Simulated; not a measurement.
# Ionising iron step by step, Fe³⁺ to Fe¹¹⁺

Wanted: the ionisation ladder of iron and its errors against NIST. Each value is a difference of total energies (Δ-SCF).

The numbers are computed with a radial shooting solver on a logarithmic mesh, Libxc functionals (Dirac Kohn-Sham, PBEsol, spin-unpolarised, spherical densities, finite nucleus; open shells fill j = l - 1/2 first), except any that are marked as measured or tabulated.

**1. The system**

```
element             : iron (Z = 26)
charges             : 3 to 11
first configuration : [Ar] 3d5
last configuration  : [Ne] 3s2 3p3
```

**2. Fe³⁺, [Ar] 3d5**

Input:

```text
Z 26
configuration [Ar] 3d5
relativity Dirac
functional pbe_sol,pbe_sol
spin unpolarised
j_filling energy
nucleus finite rms 3.7377 fm
c 137.035999084
```

**3. Fe⁴⁺, [Ar] 3d4**

Changes since step 2:

```diff
@@ -1,3 +1,3 @@
 Z 26
-configuration [Ar] 3d5
+configuration [Ar] 3d4 4s0 4p0
 relativity Dirac
```

**4. Fe⁵⁺, [Ar] 3d3**

Changes since step 3:

```diff
@@ -1,3 +1,3 @@
 Z 26
-configuration [Ar] 3d4 4s0 4p0
+configuration [Ar] 3d3
 relativity Dirac
```

**5. Fe⁶⁺, [Ar] 3d2**

Changes since step 4:

```diff
@@ -1,3 +1,3 @@
 Z 26
-configuration [Ar] 3d3
+configuration [Ar] 3d2
 relativity Dirac
```

**6. Fe⁷⁺, [Ar] 3d1**

Changes since step 5:

```diff
@@ -1,3 +1,3 @@
 Z 26
-configuration [Ar] 3d2
+configuration [Ar] 3d1
 relativity Dirac
```

**7. Fe⁸⁺, [Ar]**

Changes since step 6:

```diff
@@ -1,3 +1,3 @@
 Z 26
-configuration [Ar] 3d1
+configuration [Ar]
 relativity Dirac
```

**8. Fe⁹⁺, [Ne] 3s2 3p5**

Changes since step 7:

```diff
@@ -1,3 +1,3 @@
 Z 26
-configuration [Ar]
+configuration [Ne] 3s2 3p5 4s0 3d0
 relativity Dirac
```

**9. Fe¹⁰⁺, [Ne] 3s2 3p4**

Changes since step 8:

```diff
@@ -1,3 +1,3 @@
 Z 26
-configuration [Ne] 3s2 3p5 4s0 3d0
+configuration [Ne] 3s2 3p4
 relativity Dirac
```

**10. Fe¹¹⁺, [Ne] 3s2 3p3**

Changes since step 9:

```diff
@@ -1,3 +1,3 @@
 Z 26
-configuration [Ne] 3s2 3p4
+configuration [Ne] 3s2 3p3
 relativity Dirac
```

What does the calculation give? Wanted: for each run, species; configuration; Δ-SCF; −ε(HOMO); NIST; error.

As calculated:

| species | configuration | Δ-SCF (eV) | −ε(HOMO) (eV) | NIST (eV) | error (%) |
| --- | --- | --- | --- | --- | --- |
| Fe³⁺ | [Ar] 3d5 | 52.926 | 43.062 | 54.91 (exp.) | -3.6 |
| Fe⁴⁺ | [Ar] 3d4 | 74.458 | 63.398 | 75.0 (semi-emp.) | -0.7 |
| Fe⁵⁺ | [Ar] 3d3 | 97.992 | 85.880 | 98.99 (exp.) | -1.0 |
| Fe⁶⁺ | [Ar] 3d2 | 123.52 | 110.44 | 124.97 (exp.) | -1.2 |
| Fe⁷⁺ | [Ar] 3d1 | 150.90 | 136.91 | 151.06 (exp.) | -0.1 |
| Fe⁸⁺ | [Ar] | 233.97 | 219.57 | 233.6 (semi-emp.) | +0.2 |
| Fe⁹⁺ | [Ne] 3s2 3p5 | 263.36 | 248.52 | 262.1 (semi-emp.) | +0.5 |
| Fe¹⁰⁺ | [Ne] 3s2 3p4 | 293.60 | 278.34 | 290.9 (semi-emp.) | +0.9 |

**Reading.** Reference values: NIST Atomic Spectra Database (exp. measured, semi-emp. semi-empirical, theory a theoretical value adopted there). The steepest step, after dividing by the final charge, comes at Fe⁸⁺ in [Ar], where the value goes from 150.90 to 233.97 eV. There the highest level belongs to another shell. The Δ-SCF values miss the measured or semi-empirical entries by -0.6 % in the signed mean; the largest miss is -3.6 % (Fe³⁺). Minus the highest eigenvalue gives 81 to 95 % of the Δ-SCF value along the ladder. Spin polarisation and multiplet splitting are left out, so open shells lie too high by an amount that depends on their filling.

**Sources of the measured values.**

NIST Atomic Spectra Database reports: ionisation energy of Fe³⁺ 54.91 ± 0.04 eV; ionisation energy of Fe⁵⁺ 98.985 ± 0.015 eV; ionisation energy of Fe⁶⁺ 124.967 eV; ionisation energy of Fe⁷⁺ 151.06 eV.

Run times: 9 timed runs behind this took 0.06 to 4 s of wall time each (median 0.08 s), on one thread (processor not recorded).
